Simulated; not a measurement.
# SnPd: properties at the relaxed cell, part 3 of 3

Aim: for SnPd, relax it again with other functionals.

DFT PBE, scalar-relativistic, plane waves, PAW. The steps go on from the part before. Steps at another level of theory say so in their titles or inputs.

## (5) One structure, several functionals

Lengths are those of the vectors of the cell that was run.

| functional | a (Å) | b (Å) | c (Å) | volume (Å³/atom) | against the listed cell | gap on the mesh (eV) |
| --- | --- | --- | --- | --- | --- | --- |
| PBE | 6.218 | 3.990 | 6.438 | 19.97 | +6.5 % | 0.00 |
| PBEsol | 6.129 | 3.929 | 6.300 | 18.96 | +1.2 % | 0.00 |
| PBE+D3(BJ) | 6.156 | 3.951 | 6.291 | 19.13 | +2.1 % | 0.00 |

## (6) What came out

This closing draws on all 3 parts.

```
                                                                 quantity         value
step 3, run with xc_grid 4, scf.algorithm density_mixing (against step 2)  0.0 meV/atom
```

What this shows: The volumes rise in the order PBEsol, PBE+D3(BJ), PBE, over 5.3 %. PBEsol comes nearest to the reported cell (+1.2 %).

Time and hardware: 4 of the runs behind this (inputs of 8 atoms) took 37 s to 6 min of wall time each, on 2 threads of Arm Neoverse V1. Of these: PBE+D3(BJ) cell relaxation, 5.2 min; PBE cell relaxation, 6 min. The times give a sense of scale, and aren't a controlled comparison. The hosts were shared, and the program was a development build.
